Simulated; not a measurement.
# SnSe: further runs on the relaxed cell, part 2 of 2

The task, for SnSe: see how the gap depends on the functional.

DFT PBE+D3(BJ), scalar-relativistic, plane waves, PAW. Steps at another level of theory say so in their titles or inputs.

## Step 3: The same geometry with PBE0

Contents of input.yaml:

```yaml
crystal:
  lattice:
    - [0.0, 2.9887688445, 2.9887688445]
    - [2.9887688445, 0.0, 2.9887688445]
    - [2.9887688445, 2.9887688445, 0.0]
  atoms:
    - { symbol: Sn, position: [0.0, 0.0, 0.0] }
    - { symbol: Se, position: [0.5, 0.5, 0.5] }
basis:
  ecutwfc: 420
kpoints:
  mp_grid: { grid: [6, 6, 6] }
  band_path:
    path:
      - [[0.0, 0.0, 0.0], [0.5, 0.0, 0.5], [0.625, 0.25, 0.625]]
      - [[0.375, 0.375, 0.75], [0.0, 0.0, 0.0], [0.5, 0.5, 0.5], [0.5, 0.25, 0.75], [0.5, 0.0, 0.5]]
    npoints: 4
hamiltonian:
  xc: pbe0
scf:
  occupations: { method: gaussian, width: 0.02 }
output:
  forces: true
  stress: true
  eigenvalues: true
  populations: true
  dos: { projected: true, de: 0.02 }
  bader: false
  write_density: true
  write_potential: true
  elf: true
  volumetric_format: npy
```

Launch:

```console
dft run input.yaml --threads 2 --pin off --max-ram 5120MiB --backend cpu --events-out ev --progress --plain --runs-dir out
```

What it wrote:

```text
Warning: output.stress: scf.convergence.dr2_threshold = 1e-7 eV (the SCF's general default) is looser than the 2e-10 eV advised for a printed stress (1e-10 eV for each atom of the cell: 2). What an SCF threshold leaves in a stress goes as its square root, and in the free energy as the threshold itself, and one threshold admits the most on a small cell: of the crystals measured, under no hybrid functional and no lock of the moments, on runs that ended without the residual-converged pass, on stresses that held no estimate of that error, the worst erred by over 100 MPa in a component at 1e-7 eV an atom and by under 5 at 1e-10. Set scf.convergence.dr2_threshold to 2e-10 eV or tighter. The threshold is an SCF's pass mark: one that does not reach it within its budget of iterations ends unconverged, or closes short of it on a stop that the run arms, and scf.convergence.dr2_threshold's page says what that costs each kind of run
Warning: output.stress: scf.exx.energy_threshold = 1e-6 eV is looser than the 2e-8 eV advised for a stress under a hybrid functional (1e-8 eV for each atom of the cell: 2). Every SCF of the exchange loop can meet its threshold on dr2 while the loop round them stops early: no threshold on dr2 bounds what that leaves in the stress. Set scf.exx.energy_threshold to 2e-8 eV or tighter. The threshold is the loop's pass mark: a loop that does not reach it within its budget of cycles ends unconverged, and scf.exx.energy_threshold's page has the law
Warning: RAYON_NUM_THREADS=2 ignored (pool sized by the plan → 2); use --threads N
Engine: dft, aarch64-unknown-linux-gnu
Pseudopotentials: kind: paw
Pseudopotential: Sn, paw, valence charge 14, recommended cutoff 420 eV (normal), Sn.paw
Pseudopotential: Se, paw, valence charge 16, recommended cutoff 420 eV (normal), Se.paw
Functional definition: PBE0
  parameter a = 0.25
  parameter kappa = 0.804
  parameter beta = 0.06672455060314922
  exchange = (1 - a)*pbe_x(kappa = kappa, mu = beta*pi^2/3) + a*exact_x
  correlation = pbe_c(beta = beta)
Crystal: 2 atoms, lattice volume = 53.396 Å³
Basis set: ecut = 420 eV, 1037 PW (Γ), exchange–correlation on 60×60×60 points (8 copies of the dense FFT grid, shifted against one another)
Bands: 19, of which v1, the nominal top of the filled ones, is band 15 counted from 1 (14 counted from 0)
Symmetry: 48 space group operations
Space group: Fm-3m (ITA 225), of the structure as read, at distance tolerance 3.8e-5 Å
k-points: 16 of 216
Non-local potential: Sn, projectors of the file, l = 0: 2, l = 1: 2, l = 2: 2, l = 3: 2
Non-local potential: Se, projectors of the file, l = 0: 2, l = 1: 2, l = 2: 3, l = 3: 1
PAW form: soft (Blöchl's): semilocal exchange-correlation on the pseudo side does not see the compensation charge
PAW frozen core: Sn, regenerated for the run's functional, and the local potential with it (the file was generated under x = pbe(κ = 0.804, μ = 0.2195149727645171), c = pbe(β = 0.06672455060314922))
PAW frozen core: Se, regenerated for the run's functional, and the local potential with it (the file was generated under x = pbe(κ = 0.804, μ = 0.2195149727645171), c = pbe(β = 0.06672455060314922))
PAW one-centre angular grid: Sn, 590 points (default); XC on 64 Gauss nodes
PAW one-centre angular grid: Se, 590 points (default); XC on 64 Gauss nodes
Initial density: superposition of atomic densities (neutral atoms: chi_scale 0, normalization atom), corrected by the library's trained network
Initial wavefunctions: pseudopotential atomic-orbital guess
Functional: x = pbe(κ = 0.804, μ = 0.2195149727645171), c = pbe(β = 0.06672455060314922), warm-up for x = 0.75 pbe(κ = 0.804, μ = 0.2195149727645171) + 0.25 exact, c = pbe(β = 0.06672455060314922)
SCF iter   1: F=—  HF=-11494.169721 eV  |F-HF|=—  |Δ(HF+E_count)|=         —  Δρ=1.04e-3  dr2=7.92e-4  ethr=1.77e-3  ⟨swp⟩=7.6  Hψ=1187  notcnv=0
preconditioner: auto → none  [insulator: Δε(μ)=0.678 eV  Ē_g=17.495 eV  σ=0.020 eV  W_gap=1.00  n_scr=14 (ndim 8)  ℏωp=22.7 eV  f_vac=0.015  D(μ)=0.00/eV (n_scr^D=0)]
SCF iter   2: F=—  HF=-11494.170081 eV  |F-HF|=—  |Δ(HF+E_count)|=   3.61e-4  Δρ=4.45e-4  dr2=1.22e-4  ethr=2.64e-6  ⟨swp⟩=4.2  Hψ=1053  notcnv=0  defer=1
iter 3 solved again at ethr=3.95e-8 eV; its pass at ethr=4.08e-7 eV (dr2=1.18e-5 eV) is discarded
SCF iter   3: F=-11494.170091 eV  HF=-11494.170070 eV  |F-HF|=2.10e-5  |Δ(HF+E_count)|=   1.14e-5  Δρ=2.18e-4  dr2=1.13e-5  ethr=3.95e-8  ⟨swp⟩=2.6  Hψ=1183  notcnv=0
SCF 1 stopped early in 3 iterations: F = -11494.170091 eV  dr2 = 1.13e-5
Initial density: handed on by an earlier stage of this run
Initial wavefunctions: those handed on with the density
Functional: x = 0.75 pbe(κ = 0.804, μ = 0.2195149727645171) + 0.25 exact, c = pbe(β = 0.06672455060314922)
Frozen-core exchange: fock
SCF iter   1: F=—  HF=-11498.805111 eV  |F-HF|=—  |Δ(HF+E_count)|=         —  Δρ=4.55e-3  dr2=1.30e-2  ethr=3.78e-7  ⟨swp⟩=6.4  Hψ=1475  notcnv=0
preconditioner: auto → none  [insulator: Δε(μ)=0.810 eV  Ē_g=11.487 eV  σ=0.020 eV  W_gap=1.00  n_scr=14 (ndim 8)  ℏωp=16.1 eV  f_vac=0.014  D(μ)=0.00/eV (n_scr^D=0)]
SCF iter   2: F=—  HF=-11498.797441 eV  |F-HF|=—  |Δ(HF+E_count)|=   7.67e-3  Δρ=2.21e-3  dr2=2.74e-3  ethr=3.78e-7  ⟨swp⟩=4.9  Hψ=1078  notcnv=0
SCF iter   3: F=—  HF=-11498.796966 eV  |F-HF|=—  |Δ(HF+E_count)|=   4.75e-4  Δρ=7.42e-4  dr2=1.72e-3  ethr=3.78e-7  ⟨swp⟩=3.9  Hψ=789  notcnv=0
SCF iter   4: F=—  HF=-11498.805774 eV  |F-HF|=—  |Δ(HF+E_count)|=   8.81e-3  Δρ=7.96e-4  dr2=5.25e-4  ethr=3.78e-7  ⟨swp⟩=4.1  Hψ=1130  notcnv=0
SCF iter   5: F=—  HF=-11498.805594 eV  |F-HF|=—  |Δ(HF+E_count)|=   1.80e-4  Δρ=1.08e-4  dr2=6.52e-5  ethr=3.78e-7  ⟨swp⟩=3.4  Hψ=799  notcnv=0
SCF iter   6: F=—  HF=-11498.805866 eV  |F-HF|=—  |Δ(HF+E_count)|=   2.72e-4  Δρ=1.49e-4  dr2=2.39e-5  ethr=1.12e-8  ⟨swp⟩=4.1  Hψ=986  notcnv=0
SCF iter   7: F=-11498.805861 eV  HF=-11498.805861 eV  |F-HF|=7.28e-10  |Δ(HF+E_count)|=   5.81e-6  Δρ=2.40e-5  dr2=3.90e-6  ethr=1.12e-8  ⟨swp⟩=3.6  Hψ=713  notcnv=0
SCF 2 stopped early in 7 iterations: F = -11498.805861 eV  dr2 = 3.90e-6
hybrid outer 1: dexx = +1.053e-2 eV, tail = 8.97e-5 eV
Frozen-core exchange: fock
SCF iter   1: F=—  HF=-11498.805799 eV  |F-HF|=—  |Δ(HF+E_count)|=         —  Δρ=3.45e-5  dr2=8.69e-7  ethr=1.50e-6  ⟨swp⟩=3.6  Hψ=652  notcnv=0
preconditioner: auto → none  [insulator: Δε(μ)=0.751 eV  Ē_g=11.466 eV  σ=0.020 eV  W_gap=1.00  n_scr=14 (ndim 8)  ℏωp=16.1 eV  f_vac=0.012  D(μ)=0.00/eV (n_scr^D=0)]
SCF iter   2: F=—  HF=-11498.805801 eV  |F-HF|=—  |Δ(HF+E_count)|=   1.46e-6  Δρ=2.45e-5  dr2=3.93e-7  ethr=1.95e-9  ⟨swp⟩=4.4  Hψ=969  notcnv=0
SCF iter   3: F=—  HF=-11498.805802 eV  |F-HF|=—  |Δ(HF+E_count)|=   9.68e-7  Δρ=1.02e-5  dr2=3.16e-8  ethr=3.64e-10  ⟨swp⟩=4.0  Hψ=846  notcnv=0
SCF iter   4: F=-11498.805802 eV  HF=-11498.805802 eV  |F-HF|=4.89e-9  |Δ(HF+E_count)|=   4.78e-8  Δρ=2.60e-6  dr2=6.99e-9  ethr=7.21e-11  ⟨swp⟩=3.8  Hψ=729  notcnv=0
SCF 3 converged in 4 iterations: F = -11498.805802 eV  dr2 = 6.99e-9
  Residual-converged pass: ⟨swp⟩=3.4  Hψ=622  notcnv=0  max |occ|·‖R‖ = 2.4e-6 eV (tolerance 2.4e-6 eV)  dr2=7.09e-9  dr2_onsite=3.03e-9  max |Δocc| = 2.2e-161
hybrid outer 2: dexx = +1.256e-6 eV, tail = 4.16e-8 eV, Δε = 4.71e-3 eV (about 2.02e-4 eV left of the loop's levels)
NSCF: frozen V_eff on 26 k-points
hybrid SCF converged: 2 outer / 11 inner (+3 warm-up), last move |dexx| = 1.26e-6 eV, tail = 4.16e-8 eV
Stability not checked: this state was not tested for a lower state beside it, because the functional holds exact exchange (a hybrid, or Hartree-Fock), whose exchange loop this test does not read (fock_operator; see scf.lower_state_search)
Free energy (F): -11498.805802 eV
Frozen-core exchange: fock
Harris-Foulkes:  -11498.805802 eV  (|F-HF|=4.89e-9)
Internal energy: -11498.805802 eV  (E = F + TS)
E sigma→0 (E₀):  -11498.805802 eV
Fermi energy:    9.744700 eV
--- Per-component energies (eV) ---
  E_band       = -555.451870
  E_kinetic    = 302.165192
  E_local      = -3287.192404  (includes V_loc(G=0)·N_el)
  E_nonlocal   = -629.918455
  E_hartree    = 1736.202297
  E_xc         = -373.636522
  E_vxc        = -150.577093  (∫ρ·V_xc dr)
  E_exx        = -116.665358  (= α·E_x^exact, valence–valence)
  E_paw        = -6044.796585  (= ΣΔE_a)
  E_vpaw       = -29.000875  (= ΣTr[D̂ρ^β])
  E_aug_tail   = -0.000630  (compensation charges beyond the density's cutoff)
  E_ewald      = -3084.140092
  E_core_change = -0.823244  (= ΣΔE_core)
  E_smearing   = -0.000000  (= −TS)
  E_closure    = -0.000000  (closes the sum)
  Σ components = -11498.805802   (vs F -11498.805802, Δ=-1.82e-12)
--- Forces (eV/Å), atoms counted from 1 ---
  atom   1  Sn    -0.00000000     0.00000000    -0.00000000
  atom   2  Se    -0.00000000     0.00000000    -0.00000000
  max |Σ_I F_I| component: 2.38e-29 eV/Å
--- Stress (GPa, compression-positive) ---
        0.663212      -0.000000       0.000000
        0.000000       0.663212      -0.000000
       -0.000000       0.000000       0.663212
  P = ⅓ Tr σ = 0.6632 GPa (6.632 kbar)
--- Band table (eV; the first three rows and the last of 16) ---
  k-point 0: bands = ["-42.9253", "-42.9253", "-42.9212", "-42.9212", "-42.9212", "-15.1082", "-15.1082", "-15.0991", "-15.0991", "-15.0991", "-6.7855", "3.4610", "6.1874", "6.1874", "6.1874", "14.6922", "14.6922", "14.6922", "15.9595"]
  k-point 1: bands = ["-42.9252", "-42.9252", "-42.9212", "-42.9212", "-42.9212", "-15.1104", "-15.1104", "-15.0986", "-15.0962", "-15.0962", "-6.5615", "2.2079", "6.2356", "6.2356", "7.2162", "13.1398", "13.3387", "13.3387", "15.9957"]
  k-point 2: bands = ["-42.9252", "-42.9252", "-42.9212", "-42.9212", "-42.9211", "-15.1155", "-15.1155", "-15.0976", "-15.0897", "-15.0897", "-6.0187", "0.4634", "6.3828", "6.3828", "8.5047", "11.2695", "11.7248", "11.7248", "16.9578"]
  k-point 15: bands = ["-42.9252", "-42.9252", "-42.9211", "-42.9211", "-42.9211", "-15.1361", "-15.1060", "-15.1001", "-15.0869", "-15.0801", "-5.3057", "1.2574", "2.8223", "3.8453", "6.8423", "12.7195", "14.0395", "15.8264", "16.6133"]
--- Löwdin populations: 2 sites ---
  site symbol       q [e]
     0     Sn     13.5794
     1     Se     16.3568
  spilling = 0.002129 (of n_electrons = 30.000000)
```

It took 3 min on 2 threads of Arm Neoverse V2, shared host; peak memory 1.8 GiB.

Site by site:

| atom | Löwdin electrons |
| --- | --- |
| Sn1 | 13.58 |
| Se2 | 16.36 |

From bands.tsv, the levels nearest the gap at the path's corners, in eV from the valence-band top:

| point | band 12 | band 13 | band 14 | band 15 | band 16 | band 17 | band 18 | band 19 |
| --- | --- | --- | --- | --- | --- | --- | --- | --- |
| Γ | -5.91 | -3.18 | -3.18 | -3.18 | 5.32 | 5.32 | 5.32 | 6.59 |
| X | -7.16 | -6.96 | -4.84 | -4.84 | 3.49 | 6.50 | 6.50 | 7.19 |
| U | -8.46 | -6.50 | -4.27 | -3.30 | 3.97 | 4.44 | 6.09 | 6.43 |
| K | -8.46 | -6.50 | -4.27 | -3.30 | 3.97 | 4.44 | 6.09 | 6.43 |
| Γ | -5.91 | -3.18 | -3.18 | -3.18 | 5.32 | 5.32 | 5.32 | 6.59 |
| L | -9.71 | -2.88 | -2.88 | 0.00 | 0.75 | 1.71 | 1.71 | 9.22 |
| W | -8.32 | -6.08 | -6.08 | -1.43 | 2.05 | 5.64 | 5.64 | 8.31 |
| X | -7.16 | -6.96 | -4.84 | -4.84 | 3.49 | 6.50 | 6.50 | 7.19 |

Highest filled and lowest empty level along the path:

```
distance (1/Å)  highest filled (eV)  lowest empty (eV)
          0.00                -3.18               5.32
          1.05                -4.84               3.49
          1.42                -3.30               3.97
          2.26                -2.11               3.60
          3.22                -0.57               1.49
          4.01                -1.44               1.89
          4.59                -4.37               3.68
```

Counts of states by energy window (eV from the valence-band top), total and by projection:

```csv
from,to,total,Sn 5s,Sn 5p,Se 4p
-8,-7,0.25,0.15,0.01,0.06
-7,-6,0.26,0.03,0.09,0.13
-6,-5,0.77,0.02,0.26,0.47
-5,-4,1.55,0.04,0.40,1.08
-4,-3,1.64,0.06,0.26,1.29
-3,-2,0.59,0.12,0.11,0.35
-2,-1,1.08,0.28,0.21,0.55
-1,0,0.13,0.03,0.04,0.05
0,1,0.00,0.00,0.00,0.00
1,2,0.54,0.03,0.33,0.10
2,3,1.41,0.02,1.04,0.17
3,4,1.24,0.02,0.78,0.19
4,5,1.82,0.02,1.05,0.42
```

The solved bands begin to run out at 5.5 eV, so nothing above is shown.

A further 24 or so states lie below the table's range.

Axes a, b and c in the maps are those of this run's conventional cell (a, b, c = 5.978, 5.978, 5.978 Å).

Density in a lattice plane of the grid's cell (edges 5.98 and 5.98 Å, at 0.000 of the third edge), which holds Sn and Se.

Ten even steps from '0' (0.06 e/Å³) to '9' (45.41 e/Å³):
```
210000000002420000000001
000000000000000000000000
000000000000000000000000
000000000000000000000000
000000000000000000000000
000000000000000000000000
000000000000000000000000
000000000000000000000000
420000000001210000000002
951000000012321000000015
420000000001210000000002
000000000000000000000000
000000000000000000000000
000000000000000000000000
000000000000000000000000
000000000000000000000000
000000000000000000000000
000000000000000000000000
210000000002420000000001
321000000015951000000012
```
Columns run along the first of these edges and rows up along the second, over one cell in 24 and 20 even steps from the bottom left corner. Atoms in the plane (fractional): Sn at (0.00, 0.00), Sn at (0.50, 0.50), Se at (0.00, 0.50), Se at (0.50, 0.00).

ELF in the same plane.

Values, 12 rows by 12 columns:
```
0.09 0.26 0.31 0.33 0.73 0.75 0.57 0.75 0.73 0.33 0.31 0.26
0.32 0.31 0.24 0.16 0.52 0.73 0.77 0.73 0.52 0.16 0.24 0.31
0.40 0.33 0.16 0.06 0.16 0.33 0.40 0.33 0.16 0.06 0.16 0.33
0.77 0.73 0.52 0.16 0.24 0.31 0.32 0.31 0.24 0.16 0.52 0.73
0.57 0.75 0.73 0.33 0.31 0.26 0.09 0.26 0.31 0.33 0.73 0.75
0.10 0.57 0.77 0.40 0.32 0.09 0.01 0.09 0.32 0.40 0.77 0.57
0.57 0.75 0.73 0.33 0.31 0.26 0.09 0.26 0.31 0.33 0.73 0.75
0.77 0.73 0.52 0.16 0.24 0.31 0.32 0.31 0.24 0.16 0.52 0.73
0.40 0.33 0.16 0.06 0.16 0.33 0.40 0.33 0.16 0.06 0.16 0.33
0.32 0.31 0.24 0.16 0.52 0.73 0.77 0.73 0.52 0.16 0.24 0.31
0.09 0.26 0.31 0.33 0.73 0.75 0.57 0.75 0.73 0.33 0.31 0.26
0.01 0.09 0.32 0.40 0.77 0.57 0.10 0.57 0.77 0.40 0.32 0.09
```
Columns run along the first of these edges and rows up along the second, over one cell in 12 and 12 even steps from the bottom left corner. Atoms in the plane (fractional): Sn at (0.00, 0.00), Sn at (0.50, 0.50), Se at (0.00, 0.50), Se at (0.50, 0.00).

Both are smooth fields of the valence electrons: close to the nuclei they are not physical.

The highest ELF values outside the cores: 0.79 in the shell around Se, 0.8 Å from Se.

## Step 4: Comparison of the levels of theory

| level | gap (eV) | gap less that of HSE06 (eV) | pressure (GPa) | CPU time | against the first |
| --- | --- | --- | --- | --- | --- |
| HSE06 | 0.51 | +0.00 | 0.5 | 5.9 min | × 1 |
| PBE0 | 0.75 | +0.24 | 0.7 | 5.8 min | × 0.98 |



## Step 5: What came out

The summary covers parts 1 to 2.

| quantity | value |
| --- | --- |
| gap (HSE06) | 0.51 eV, direct on the path |
| gap (PBE0) | 0.75 eV, direct on the path |

What this shows: The gap runs from 0.51 eV with HSE06 to 0.75 eV with PBE0. At this fixed cell PBE0 gives 0.7 GPa, so it would relax to a larger volume.
